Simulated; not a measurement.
# Ca2P: one candidate of a structure search, part 3 of 4

The task: take a trial cell of Ca2P to zero force and stress, then test the end with a random kick.

DFT PBE, scalar-relativistic, plane waves, PAW. Earlier steps stand in the parts before.

### 4 Relaxation repeated from the relaxed cell

Input file input.yaml:

```yaml
crystal:
  lattice:
    - [7.1317825131, 0.0, 0.0]
    - [-3.5658912565, 6.1763048306, 0.0]
    - [0.0, 0.0, 4.0378919558]
  atoms:
    - { symbol: Ca, position: [0.5, 0.5, 0.0] }
    - { symbol: Ca, position: [0.0, 0.5, 0.0] }
    - { symbol: Ca, position: [0.5, 0.0, 0.0] }
    - { symbol: Ca, position: [0.0, 0.0, 0.5] }
    - { symbol: P, position: [0.3333333333, 0.6666666667, 0.5] }
    - { symbol: P, position: [0.6666666667, 0.3333333333, 0.5] }
basis:
  ecutwfc: 420
kpoints:
  mp_grid: { grid: [6, 6, 10] }
hamiltonian:
  xc: pbe
scf:
  occupations: { method: gaussian, width: 0.02 }
output:
  forces: true
  stress: true
  eigenvalues: true
relax:
  adjacent_minimum: "off"
  f_tol: 0.01
  max_steps: 80
  cell: { stress_tol: 0.05 }
```

Command:

```console
$ dft run input.yaml --threads 1 --pin off --max-ram 2560MiB --backend cpu --events-out ev --progress --plain --runs-dir out
```

What it wrote (excerpt; [...] marks lines left out):

```text
Warning: RAYON_NUM_THREADS=1 ignored (pool sized by the plan → 1); use --threads N
[...]
Pseudopotentials: kind: paw
Pseudopotential: Ca, paw, valence charge 10, recommended cutoff 420 eV (normal), Ca.paw
Pseudopotential: P, paw, valence charge 5, recommended cutoff 420 eV (normal), P.paw
Functional definition: PBE
[...]
Crystal: 6 atoms, lattice volume = 177.861 Å³
[...]
  cell:  # Å, volume = 177.8613 Å³
    - [7.131782513094096, -2.8867537664883488e-11, 0.0]
    - [-3.565891256522048, 6.176304830619547, 0.0]
    - [0.0, 0.0, 4.0378919558]
  atoms:
    - { symbol: Ca, position: [0.5, 0.5, 0.0] }
    - { symbol: Ca, position: [2.7755575615628914e-17, 0.5, 0.0] }
    - { symbol: Ca, position: [0.5, 0.0, 0.0] }
    - { symbol: Ca, position: [0.0, 0.0, 0.5000000000000001] }
    - { symbol: P, position: [0.33333333333333337, 0.6666666666666669, 0.5000000000000001] }
    - { symbol: P, position: [0.6666666666666667, 0.3333333333333333, 0.5000000000000001] }
```

It took 32 s on 1 thread of Arm Neoverse V1, shared host; peak memory 0.47 GiB.

Step by step:

```
step  energy from step 1 (eV/cell)  largest force component (eV/Å)  pressure (GPa)  volume (Å³)
   1                        0.0000                          0.0000           -0.02       177.86
   2                        0.0000                          0.0000           -0.02       177.86
```

Step 1 is the start. Step 2 repeats the geometry before it on a plane-wave basis chosen anew for that cell, so its energy need not be comparable with the rows above.

|  | before | after | change |
| --- | --- | --- | --- |
| a (Å) | 7.132 | 7.132 | 0.0 % |
| b (Å) | 7.132 | 7.132 | 0.0 % |
| c (Å) | 4.038 | 4.038 | 0.0 % |
| volume (Å³/atom) | 29.64 | 29.64 | 0.0 % |
| shortest distance (Å) | 2.884 | 2.884 | 0.0 % |
| space group (0.01 Å) | P6/mmm | P6/mmm | same |

The run keeps the 24 symmetry operations of the start, so it could not have lowered the symmetry.

### 5 Reference for the kick test

Input file input.yaml:

```yaml
crystal:
  lattice:
    - [0.0, 0.0, 4.0378919558]
    - [7.1317825131, 0.0, 0.0]
    - [1.0e-10, 12.3526096612, 0.0]
  atoms:
    - { symbol: Ca, position: [0.0, 0.25, 0.25] }
    - { symbol: Ca, position: [0.0, 0.75, 0.75] }
    - { symbol: Ca, position: [0.0, 0.75, 0.25] }
    - { symbol: Ca, position: [0.0, 0.25, 0.75] }
    - { symbol: Ca, position: [0.0, 0.5, 0.0] }
    - { symbol: Ca, position: [0.0, 1.0, 0.5] }
    - { symbol: Ca, position: [0.5, 0.0, 0.0] }
    - { symbol: Ca, position: [0.5, 0.5, 0.5] }
    - { symbol: P, position: [0.5, 1.0, 0.3333333333] }
    - { symbol: P, position: [0.5, 0.5, 0.8333333333] }
    - { symbol: P, position: [0.5, 0.5, 0.1666666667] }
    - { symbol: P, position: [0.5, 0.0, 0.6666666667] }
basis:
  ecutwfc: 420
kpoints:
  mp_grid: { grid: [4, 2, 1] }
hamiltonian:
  xc: pbe
scf:
  occupations: { method: gaussian, width: 0.1 }
  lower_state_search: "off"
output:
  forces: true
  stress: true
  eigenvalues: true
```

Command:

```console
$ dft run input.yaml --threads 1 --pin off --max-ram 2560MiB --backend cpu --events-out ev --progress --plain --runs-dir out
```

What it wrote (excerpt; [...] marks lines left out):

```text
[...]
SCF converged after 7 iterations
Free energy (F): -17567.725459 eV
[...]
E sigma→0 (E₀):  -17567.725322 eV
Entropy (-TS):   -0.000274 eV (-0.023 meV/atom)
Fermi energy:    6.195670 eV
[...]
--- Forces (eV/Å), atoms counted from 1 ---
  atom   1  Ca     0.00000000     0.00000000     0.00000000
  atom   2  Ca     0.00000000     0.00000000     0.00000000
  atom   3  Ca     0.00000000     0.00000000     0.00000000
[...]
  atom   5  Ca    -0.00000000     0.00000000     0.00000000
  atom   6  Ca     0.00000000     0.00000000     0.00000000
  atom   7  Ca    -0.00000000     0.00000000    -0.00000000
  atom   8  Ca     0.00000000     0.00000000    -0.00000000
[...]
--- Stress (GPa, compression-positive) ---
        0.282424      -0.000000       0.000000
       -0.000000      -0.078727       0.000000
        0.000000       0.000000       0.171119
  P = ⅓ Tr σ = 0.1249 GPa (1.249 kbar)
--- Band table (eV; the first three rows and the last of 6) ---
[...]
```

It took 9.2 s on 1 thread of Arm Neoverse V1, shared host; peak memory 0.51 GiB.

The cell holds 12 atoms, 2 times the relaxed one.

### 6 Random kick, then relaxation

Atoms are moved at random (σ = 0.05 Å a coordinate) and the cell is strained at random (σ = 1.5 % a component).

Input file input.yaml:

```yaml
crystal:
  lattice:
    - [-0.0548879801, 0.0543650896, 4.0367298212]
    - [7.1546560364, 0.0079408533, -0.0969439353]
    - [0.0137539614, 11.9848722834, 0.1663122089]
  atoms:
    - { symbol: Ca, position: [-0.0012834565, 0.2391555001, 0.2513492013] }
    - { symbol: Ca, position: [-0.0016837618, 0.7634886959, 0.743374974] }
    - { symbol: Ca, position: [0.0155045227, 0.7489206399, 0.2519680238] }
    - { symbol: Ca, position: [-0.0018423429, 0.24285631, 0.7456581913] }
    - { symbol: Ca, position: [0.0180282235, 0.4966414301, 0.002525005] }
    - { symbol: Ca, position: [-0.0234078356, 1.0010351035, 0.4984694465] }
    - { symbol: Ca, position: [0.4862138744, 0.0040902128, 0.0036881397] }
    - { symbol: Ca, position: [0.5015366037, 0.4925555272, 0.4977408336] }
    - { symbol: P, position: [0.5168149885, 1.0000782826, 0.3412873827] }
    - { symbol: P, position: [0.476417539, 0.514018922, 0.8270352295] }
    - { symbol: P, position: [0.5184135662, 0.5013059198, 0.1658046623] }
    - { symbol: P, position: [0.495288079, -0.0041465438, 0.6710989102] }
basis:
  ecutwfc: 420
kpoints:
  mp_grid: { grid: [4, 2, 1] }
hamiltonian:
  xc: pbe
scf:
  occupations: { method: gaussian, width: 0.1 }
  lower_state_search: "off"
output:
  forces: true
  stress: true
  eigenvalues: true
relax:
  adjacent_minimum: "off"
  f_tol: 0.025
  max_steps: 60
  cell: { stress_tol: 0.25 }
```

Command:

```console
$ dft run input.yaml --threads 1 --pin off --max-ram 2560MiB --backend cpu --events-out ev --progress --plain --runs-dir out
```

What it wrote:

```text
Warning: RAYON_NUM_THREADS=1 ignored (pool sized by the plan → 1); use --threads N
Engine: dft, aarch64-unknown-linux-gnu
Pseudopotentials: kind: paw
Pseudopotential: Ca, paw, valence charge 10, recommended cutoff 420 eV (normal), Ca.paw
Pseudopotential: P, paw, valence charge 5, recommended cutoff 420 eV (normal), P.paw
Functional definition: PBE
  parameter kappa = 0.804
  parameter beta = 0.06672455060314922
  exchange = pbe_x(kappa = kappa, mu = beta*pi^2/3)
  correlation = pbe_c(beta = beta)
Crystal: 12 atoms, lattice volume = 346.011 Å³
Basis set: ecut = 420 eV, 6753 PW (Γ), exchange–correlation on 54×96×162 points (8 copies of the dense FFT grid, shifted against one another)
Bands: 62, of which v1, the nominal top of the filled ones, is band 50 counted from 1 (49 counted from 0)
Symmetry: 1 space group operations
Space group: P1 (ITA 1), of the structure as read, at distance tolerance 7.0e-5 Å
k-points: 6 of 8 (time reversal used)
Non-local potential: Ca, projectors of the file, l = 0: 3, l = 1: 2, l = 2: 2
Non-local potential: P, projectors of the file, l = 0: 2, l = 1: 2, l = 2: 2
PAW form: soft (Blöchl's): semilocal exchange-correlation on the pseudo side does not see the compensation charge
PAW one-centre angular grid: Ca, 110 points (default); XC on 64 Gauss nodes
PAW one-centre angular grid: P, 110 points (default); XC on 64 Gauss nodes
Initial density: superposition of atomic densities (neutral atoms: chi_scale 0, normalization atom), corrected by the library's trained network
Initial wavefunctions: pseudopotential atomic-orbital guess
Functional: x = pbe(κ = 0.804, μ = 0.2195149727645171), c = pbe(β = 0.06672455060314922)
SCF iter   1: F=—  HF=-17567.370733 eV  |F-HF|=—  |Δ(HF+E_count)|=         —  Δρ=3.49e-3  dr2=1.42e-1  ethr=1.77e-3  ⟨swp⟩=15.2  Hψ=2251  notcnv=0
preconditioner: auto → Resta (q_TF=auto, 2.218 Å⁻¹)  ε∞=6.6  [insulator: Δε(μ)=0.414 eV  Ē_g=5.045 eV  σ=0.100 eV  W_gap=1.00  n_scr=64 (ndim 8)  ℏωp=12.0 eV  f_vac=0.000  D(μ)=0.05/eV (n_scr^D=0)  ε∞_Penn≈6.6]
SCF iter   2: F=—  HF=-17567.342563 eV  |F-HF|=—  |Δ(HF+E_count)|=   2.82e-2  Δρ=1.90e-3  dr2=3.75e-2  ethr=1.42e-4  ⟨swp⟩=2.7  Hψ=572  notcnv=0  defer=21
SCF iter   3: F=—  HF=-17567.331528 eV  |F-HF|=—  |Δ(HF+E_count)|=   1.10e-2  Δρ=6.77e-4  dr2=4.04e-3  ethr=3.75e-5  ⟨swp⟩=2.8  Hψ=692  notcnv=0  defer=21
SCF iter   4: F=—  HF=-17567.330503 eV  |F-HF|=—  |Δ(HF+E_count)|=   1.03e-3  Δρ=1.85e-4  dr2=5.09e-4  ethr=4.04e-6  ⟨swp⟩=2.2  Hψ=430  notcnv=0  defer=21
SCF iter   5: F=—  HF=-17567.330447 eV  |F-HF|=—  |Δ(HF+E_count)|=   5.57e-5  Δρ=6.59e-5  dr2=7.30e-5  ethr=5.09e-7  ⟨swp⟩=2.0  Hψ=437  notcnv=0  defer=21
SCF iter   6: F=—  HF=-17567.330989 eV  |F-HF|=—  |Δ(HF+E_count)|=   5.42e-4  Δρ=2.55e-5  dr2=7.68e-6  ethr=7.30e-8  ⟨swp⟩=2.0  Hψ=454  notcnv=0  defer=23
SCF iter   7: F=—  HF=-17567.330988 eV  |F-HF|=—  |Δ(HF+E_count)|=   8.55e-7  Δρ=6.81e-6  dr2=3.26e-7  ethr=7.68e-9  ⟨swp⟩=2.2  Hψ=510  notcnv=0  defer=23
SCF iter   8: F=-17567.330988 eV  HF=-17567.330988 eV  |F-HF|=5.32e-8  |Δ(HF+E_count)|=   1.25e-8  Δρ=2.85e-6  dr2=8.21e-8  ethr=1.00e-10  ⟨swp⟩=16.0  Hψ=1965  notcnv=0
SCF 1 converged in 8 iterations: F = -17567.330988 eV  dr2 = 8.21e-8
relax step   1: F+E_penalty+E_count = -17567.33098789 eV  Δ(F+E_penalty+E_count) = +0.000e0 eV  max|allowed force component| = 9.571e-1 eV/Å  Δτ_max = 0.0000 Å  P = +1.455 GPa  Ω = 346.011 Å³  (8 SCF iters, dr2 threshold 1.00e-7 eV, accepted)
[... from here on, the SCF cycles and remarks between the steps are left out ...]
relax step   2: F+E_penalty+E_count = -17567.61308635 eV  Δ(F+E_penalty+E_count) = -2.821e-1 eV  max|allowed force component| = 8.647e-1 eV/Å  Δτ_max = 0.1983 Å  P = +0.334 GPa  Ω = 353.673 Å³  energy of the carried Pulay correction = -4.274e-4 eV  (7 SCF iters, dr2 threshold 1.20e-6 eV, accepted)
relax step   3: F+E_penalty+E_count = -17567.73524729 eV  Δ(F+E_penalty+E_count) = -1.222e-1 eV  max|allowed force component| = 1.666e-2 eV/Å  Δτ_max = 0.0874 Å  P = +0.073 GPa  Ω = 355.904 Å³  energy of the carried Pulay correction = -5.501e-4 eV  (6 SCF iters, dr2 threshold 1.20e-6 eV, accepted)
relax step   4: F+E_penalty+E_count = -17567.73566563 eV  Δ(F+E_penalty+E_count) = -4.183e-4 eV  max|allowed force component| = 1.872e-2 eV/Å  Δτ_max = 0.0044 Å  P = +0.031 GPa  Ω = 356.309 Å³  energy of the carried Pulay correction = -5.723e-4 eV  (6 SCF iters, accepted)
relax step   5: F+E_penalty+E_count = -17567.73615191 eV  Δ(F+E_penalty+E_count) = -4.863e-4 eV  max|allowed force component| = 2.193e-2 eV/Å  Δτ_max = 0.0100 Å  P = -0.029 GPa  Ω = 356.926 Å³  energy of the carried Pulay correction = -6.060e-4 eV  (7 SCF iters, accepted)
relax step   6: F+E_penalty+E_count = -17567.73670914 eV  Δ(F+E_penalty+E_count) = -5.572e-4 eV  max|allowed force component| = 2.501e-2 eV/Å  Δτ_max = 0.0169 Å  P = -0.070 GPa  Ω = 357.318 Å³  energy of the carried Pulay correction = -6.274e-4 eV  (7 SCF iters, accepted)
relax step   7: F+E_penalty+E_count = -17567.74084944 eV  Δ(F+E_penalty+E_count) = -4.140e-3 eV  max|allowed force component| = 4.355e-2 eV/Å  Δτ_max = 0.1001 Å  P = -0.115 GPa  Ω = 357.599 Å³  energy of the carried Pulay correction = -6.428e-4 eV  (7 SCF iters, dr2 threshold 3.91e-8 eV, accepted)
relax step   8: F+E_penalty+E_count = -17567.74742491 eV  Δ(F+E_penalty+E_count) = -6.575e-3 eV  max|allowed force component| = 8.040e-2 eV/Å  Δτ_max = 0.1950 Å  P = -0.080 GPa  Ω = 357.074 Å³  energy of the carried Pulay correction = -6.141e-4 eV  (7 SCF iters, dr2 threshold 1.19e-7 eV, accepted)
relax step   9: F+E_penalty+E_count = -17567.79488641 eV  Δ(F+E_penalty+E_count) = -4.746e-2 eV  max|allowed force component| = 1.291e-1 eV/Å  Δτ_max = 0.2000 Å  P = +0.338 GPa  Ω = 353.804 Å³  energy of the carried Pulay correction = -4.346e-4 eV  (7 SCF iters, dr2 threshold 4.04e-7 eV, accepted)
relax step  10: F+E_penalty+E_count = -17567.84492795 eV  Δ(F+E_penalty+E_count) = -5.004e-2 eV  max|allowed force component| = 1.734e-1 eV/Å  Δτ_max = 0.1985 Å  P = +0.665 GPa  Ω = 352.068 Å³  energy of the carried Pulay correction = -3.386e-4 eV  (7 SCF iters, dr2 threshold 1.04e-6 eV, accepted)
relax step  11: F+E_penalty+E_count = -17567.85589733 eV  Δ(F+E_penalty+E_count) = -1.097e-2 eV  max|allowed force component| = 3.398e-1 eV/Å  Δτ_max = 0.1921 Å  P = +0.725 GPa  Ω = 352.322 Å³  energy of the carried Pulay correction = -3.527e-4 eV  (7 SCF iters, dr2 threshold 1.20e-6 eV, accepted)
relax step  12: F+E_penalty+E_count = -17567.97176700 eV  Δ(F+E_penalty+E_count) = -1.159e-1 eV  max|allowed force component| = 8.909e-2 eV/Å  Δτ_max = 0.2000 Å  P = -0.013 GPa  Ω = 360.920 Å³  energy of the carried Pulay correction = -8.231e-4 eV  (7 SCF iters, dr2 threshold 1.20e-6 eV, accepted)
relax step  13: F+E_penalty+E_count = -17568.03144183 eV  Δ(F+E_penalty+E_count) = -5.967e-2 eV  max|allowed force component| = 4.774e-2 eV/Å  Δτ_max = 0.2000 Å  P = -0.200 GPa  Ω = 362.772 Å³  energy of the carried Pulay correction = -9.229e-4 eV  (7 SCF iters, dr2 threshold 4.96e-7 eV, accepted)
relax step  14: F+E_penalty+E_count = -17568.06235701 eV  Δ(F+E_penalty+E_count) = -3.092e-2 eV  max|allowed force component| = 3.625e-2 eV/Å  Δτ_max = 0.2000 Å  P = -0.012 GPa  Ω = 359.121 Å³  energy of the carried Pulay correction = -7.256e-4 eV  (7 SCF iters, dr2 threshold 5.72e-7 eV, accepted)
relax step  15: F+E_penalty+E_count = -17568.09005528 eV  Δ(F+E_penalty+E_count) = -2.770e-2 eV  max|allowed force component| = 7.317e-2 eV/Å  Δτ_max = 0.1965 Å  P = +0.071 GPa  Ω = 356.323 Å³  energy of the carried Pulay correction = -5.730e-4 eV  (8 SCF iters, dr2 threshold 8.21e-8 eV, accepted)
relax step  16: F+E_penalty+E_count = -17568.10999367 eV  Δ(F+E_penalty+E_count) = -1.994e-2 eV  max|allowed force component| = 1.333e-1 eV/Å  Δτ_max = 0.1926 Å  P = -0.094 GPa  Ω = 356.363 Å³  energy of the carried Pulay correction = -5.752e-4 eV  (8 SCF iters, dr2 threshold 3.35e-7 eV, accepted)
relax step  17: F+E_penalty+E_count = -17568.12910437 eV  Δ(F+E_penalty+E_count) = -1.911e-2 eV  max|allowed force component| = 1.023e-1 eV/Å  Δτ_max = 0.1940 Å  P = -0.231 GPa  Ω = 353.801 Å³  energy of the carried Pulay correction = -4.344e-4 eV  (7 SCF iters, dr2 threshold 1.11e-6 eV, accepted)
relax step  18: F+E_penalty+E_count = -17568.14299949 eV  Δ(F+E_penalty+E_count) = -1.390e-2 eV  max|allowed force component| = 2.446e-2 eV/Å  Δτ_max = 0.0515 Å  P = -0.019 GPa  Ω = 352.746 Å³  energy of the carried Pulay correction = -3.762e-4 eV  (6 SCF iters, dr2 threshold 8.58e-7 eV, accepted)
relax step  19: F+E_penalty+E_count = -17568.14386243 eV  Δ(F+E_penalty+E_count) = -8.629e-4 eV  max|allowed force component| = 2.442e-2 eV/Å  Δτ_max = 0.0000 Å  P = -0.015 GPa  Ω = 352.746 Å³  stress off target by 9.13e-2 GPa  SCF on the basis re-selected at this cell (its energy is not comparable with the rows above)  (5 SCF iters)
basis re-selected at this cell: Δ(F+E_penalty+E_count) = -8.629e-4 eV, ΔP = +0.004 GPa vs the last step (what re-selecting the basis moved, of the pressure what is left beyond the Pulay correction that the steps carried, after the strain that the cell walked since its last selection, with what the two solves' SCF thresholds leave and, on support functions, any second-order correction that the steps lacked; it is no measure of the basis error at this ecutwfc). The dense FFT grid was sized anew with the basis: this SCF ran on 27×48×90 points, the steps before it on 27×48×81, so part of this shift can come from that change (see relax.cell in the input reference). This SCF's stress stands 9.13e-2 GPa from its target on what of the cell is left free (relax.cell.stress_tol is 2.50e-1 GPa) and its largest allowed force component is 2.44e-2 eV/Å (relax.f_tol is 2.50e-2 eV/Å): within both
SCF converged after 5 iterations
Free energy (F): -17568.143862 eV
Harris-Foulkes:  -17568.143862 eV  (|F-HF|=7.39e-10)
Internal energy: -17568.143271 eV  (E = F + TS)
E sigma→0 (E₀):  -17568.143567 eV
Entropy (-TS):   -0.000591 eV (-0.049 meV/atom)
Fermi energy:    6.464367 eV
--- Per-component energies (eV) ---
  E_band       = -1232.553117
  E_kinetic    = 2500.894180
  E_local      = -6961.639151  (includes V_loc(G=0)·N_el)
  E_nonlocal   = 644.230959
  E_hartree    = 2371.396131
  E_xc         = -1344.052223
  E_vxc        = -1612.697171  (∫ρ·V_xc dr)
  E_paw        = -9143.912605  (= ΣΔE_a)
  E_vpaw       = -546.135055  (= ΣTr[D̂ρ^β])
  E_aug_tail   = -0.000038  (compensation charges beyond the density's cutoff)
  E_ewald      = -5635.060525
  E_smearing   = -0.000591  (= −TS)
  E_closure    = 0.000000  (closes the sum)
  Σ components = -17568.143862   (vs F -17568.143862, Δ=0.00e0)
--- Forces (eV/Å), atoms counted from 1 ---
  atom   1  Ca    -0.01363844    -0.01478215    -0.00068185
  atom   2  Ca    -0.00194863     0.01167647     0.00108092
  atom   3  Ca    -0.00927826    -0.00053412    -0.00123892
  atom   4  Ca     0.01181363    -0.00177146    -0.00112041
  atom   5  Ca     0.00368043     0.00586874     0.00108564
  atom   6  Ca    -0.00439437    -0.00611706    -0.00115368
  atom   7  Ca     0.01495137    -0.00623601    -0.00329319
  atom   8  Ca     0.01156971    -0.00297740     0.00381324
  atom   9  P      0.00196161     0.00595815     0.00050406
  atom  10  P     -0.01145021    -0.02037583     0.00108986
  atom  11  P      0.00785694     0.00486545     0.00031944
  atom  12  P     -0.01111887     0.02442322    -0.00040470
  max |Σ_I F_I| component: 4.90e-6 eV/Å
--- Stress (GPa, compression-positive) ---
       -0.025461       0.008307      -0.000041
        0.008307       0.072270      -0.005016
       -0.000041      -0.005016      -0.091156
  P = ⅓ Tr σ = -0.0148 GPa (-0.148 kbar)
--- Band table (eV; the first three rows and the last of 6) ---
  k-point 0: bands = ["-35.4858", "-35.4804", "-35.0283", "-35.0140", "-34.9231", "-34.9213", "-34.6214", "-34.6027", "-16.5165", "-16.5100", "-16.4777", "-16.4721", "-16.4578", "-16.4530", "-16.2162", "-16.1670", "-16.0827", "-16.0418", "-16.0385", "-15.9598", "-15.9537", "-15.9419", "-15.9331", "-15.9183", "-15.8514", "-15.8496", "-15.8070", "-15.7214", "-15.6850", "-15.5813", "-15.5542", "-15.5438", "-3.5439", "-3.2100", "-3.0260", "-2.7087", "2.9712", "3.1243", "3.1819", "3.3747", "3.8742", "4.3686", "4.6604", "4.7856", "4.8234", "4.9906", "5.0373", "5.3956", "5.6426", "5.6558", "6.6612", "6.7542", "7.0007", "7.5194", "7.6309", "7.8634", "8.0002", "8.3106", "8.4527", "8.5963", "8.7365", "8.7754"]
[... 3 lines left out ...]
--- Relaxed structure (18 steps of the walk, 18 accepted, 1 SCFs on fresh bases) ---
  F+E_penalty+E_count = -17568.14386243 eV   max|allowed force component| = 2.442e-2 eV/Å   (the final SCF, on the basis selected at the relaxed cell)
  cell:  # Å, volume = 352.7465 Å³
    - [0.0004198166707176168, 0.0009014095817788809, 4.02474522330436]
    - [6.993006185996702, -0.0029316378206673617, -0.0007859023764232032]
    - [-0.005401264747784925, 12.533155928395505, -0.00036893435863696866]
  atoms:
    - { symbol: Ca, position: [8.586887238869077e-5, 0.20955780663204018, 0.23043010884416837] }
    - { symbol: Ca, position: [-6.825718289783572e-5, 0.885485630647626, 0.7860369513034795] }
    - { symbol: Ca, position: [9.08418982926637e-5, 0.7092249258773642, 0.26985474840102625] }
    - { symbol: Ca, position: [-1.023305747166074e-5, 0.38523779698532973, 0.7138899282872987] }
    - { symbol: Ca, position: [-4.5060172112306414e-5, 0.44156637328805826, -0.009423042049267938] }
    - { symbol: Ca, position: [1.1335684344198347e-5, 0.9424103798906392, 0.5092327868882106] }
    - { symbol: Ca, position: [0.5003566057832075, -0.13487038772685045, 0.04075502772971109] }
    - { symbol: Ca, position: [0.49962777433371863, 0.3656340612839756, 0.45968562952189634] }
    - { symbol: P, position: [0.5000048534330432, 0.9904185613840562, 0.3390347803366336] }
    - { symbol: P, position: [0.4999228669666962, 0.6076224266678362, 0.8478249621453441] }
    - { symbol: P, position: [0.5000468359319942, 0.49011494662084965, 0.16066810008696183] }
    - { symbol: P, position: [0.49997656770879706, 0.10759747854907625, 0.652010018404538] }
```

Run time: 3.8 min. Hardware: 1 thread of Arm Neoverse V1, shared host; peak memory 0.49 GiB.

The steps of the relaxation:

| step | E - E(step 1) (eV/cell) | largest force component (eV/Å) | pressure (GPa) | volume (Å³) |
| --- | --- | --- | --- | --- |
| 1 | 0.0000 | 0.9571 | 1.46 | 346.01 |
| 2 | -0.2821 | 0.8647 | 0.33 | 353.67 |
| 3 | -0.4043 | 0.0167 | 0.07 | 355.90 |
| 4 | -0.4047 | 0.0187 | 0.03 | 356.31 |
| 5 | -0.4052 | 0.0219 | -0.03 | 356.93 |
| 6 | -0.4057 | 0.0250 | -0.07 | 357.32 |
| 7 | -0.4099 | 0.0436 | -0.12 | 357.60 |
| 8 | -0.4164 | 0.0804 | -0.08 | 357.07 |
| 9 | -0.4639 | 0.1291 | 0.34 | 353.80 |
| 10 | -0.5139 | 0.1734 | 0.66 | 352.07 |
| 11 | -0.5249 | 0.3398 | 0.73 | 352.32 |
| 12 | -0.6408 | 0.0891 | -0.01 | 360.92 |
| 13 | -0.7005 | 0.0477 | -0.20 | 362.77 |
| 14 | -0.7314 | 0.0363 | -0.01 | 359.12 |
| 15 | -0.7591 | 0.0732 | 0.07 | 356.32 |
| 16 | -0.7790 | 0.1333 | -0.09 | 356.36 |
| 17 | -0.7981 | 0.1023 | -0.23 | 353.80 |
| 18 | -0.8120 | 0.0245 | -0.02 | 352.75 |
| 19 | -0.8129 | 0.0244 | -0.01 | 352.75 |

Step 1 is the start. Step 19 repeats the geometry before it on a plane-wave basis chosen anew for that cell, so its energy need not be comparable with the rows above.

|  | before | after | change |
| --- | --- | --- | --- |
| a (Å) | 4.037 | 4.025 | -0.3 % |
| b (Å) | 7.155 | 6.993 | -2.3 % |
| c (Å) | 11.986 | 12.533 | +4.6 % |
| α (°) | 89.88 | 90.05 | +0.2 % |
| β (°) | 88.43 | 89.99 | +1.8 % |
| γ (°) | 91.55 | 90.00 | -1.7 % |
| volume (Å³/atom) | 28.83 | 29.40 | +1.9 % |
| shortest distance (Å) | 2.681 | 2.873 | +7.2 % |
| space group (0.01 Å) | P1 | Pm | changed |

Against the unmoved cell on the same mesh the energy changed by -34.9 meV/atom and the volume by -0.8 %. At a tolerance of 0.1 Å, which suits this loose relaxation, its space group is Pmc2_1. The end is relaxed again on a finer mesh, to see whether the gain is real.

(Continued in part 4 of 4.)
